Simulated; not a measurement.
## TaTiCN: convergence with ecutfock ratio

Crystal: TaTiCN.

```
CELL_PARAMETERS angstrom
1.54659 0.89292 5.08477
-1.54659 0.89292 5.08477
0.00000 -1.78584 5.08477
ATOMIC_POSITIONS crystal
Ta 0.74694 0.74694 0.74694
Ti 0.25439 0.25439 0.25439
N 0.50071 0.50071 0.50071
C 0.99796 0.99796 0.99796
```

The cell comes from a database or a generator and needn't be the stable form of this composition.

| Item | Value |
| --- | --- |
| Program | unnamed code |
| Task | convergence study |
| Functional | PBE0 |
| Potentials or basis | built-in PAW |
| Cutoff | 420 eV |
| Density cutoff | 1680 eV |
| k mesh | 5 × 5 × 5 |
| Occupations | fermi-dirac, width 0.1 eV |
| Spin | no spin polarisation |

These are the settings of the first run; the series varies ecutfock ratio, with any setting tied to it.

Hardware: 2 threads of Arm Neoverse V2, with other jobs on the host.

The values tried are 1, 2, 3, 4, loosest first. From which on does the energy stay within 1 meV/atom of the tightest run that finished?

From 2 on.

```tsv
ecutfock ratio	energy less the tightest run, at zero smearing (meV/atom)	SCF cycles	CPU time (s)	peak memory (GiB)
1	5.18	61	130	1.1
2	0.04	61	130	1.3
3	0.00	61	160	1.5
4	0.00	62	170	1.5
```

The tightest run that finished is the yardstick and may itself not be fully converged.

Caveat, for the tightest run too: the k mesh is coarse (spacing up to 0.48 Å⁻¹), so the values aren't converged, least of all with exact exchange. Spin-orbit coupling is left out, which matters for the levels of Ta.
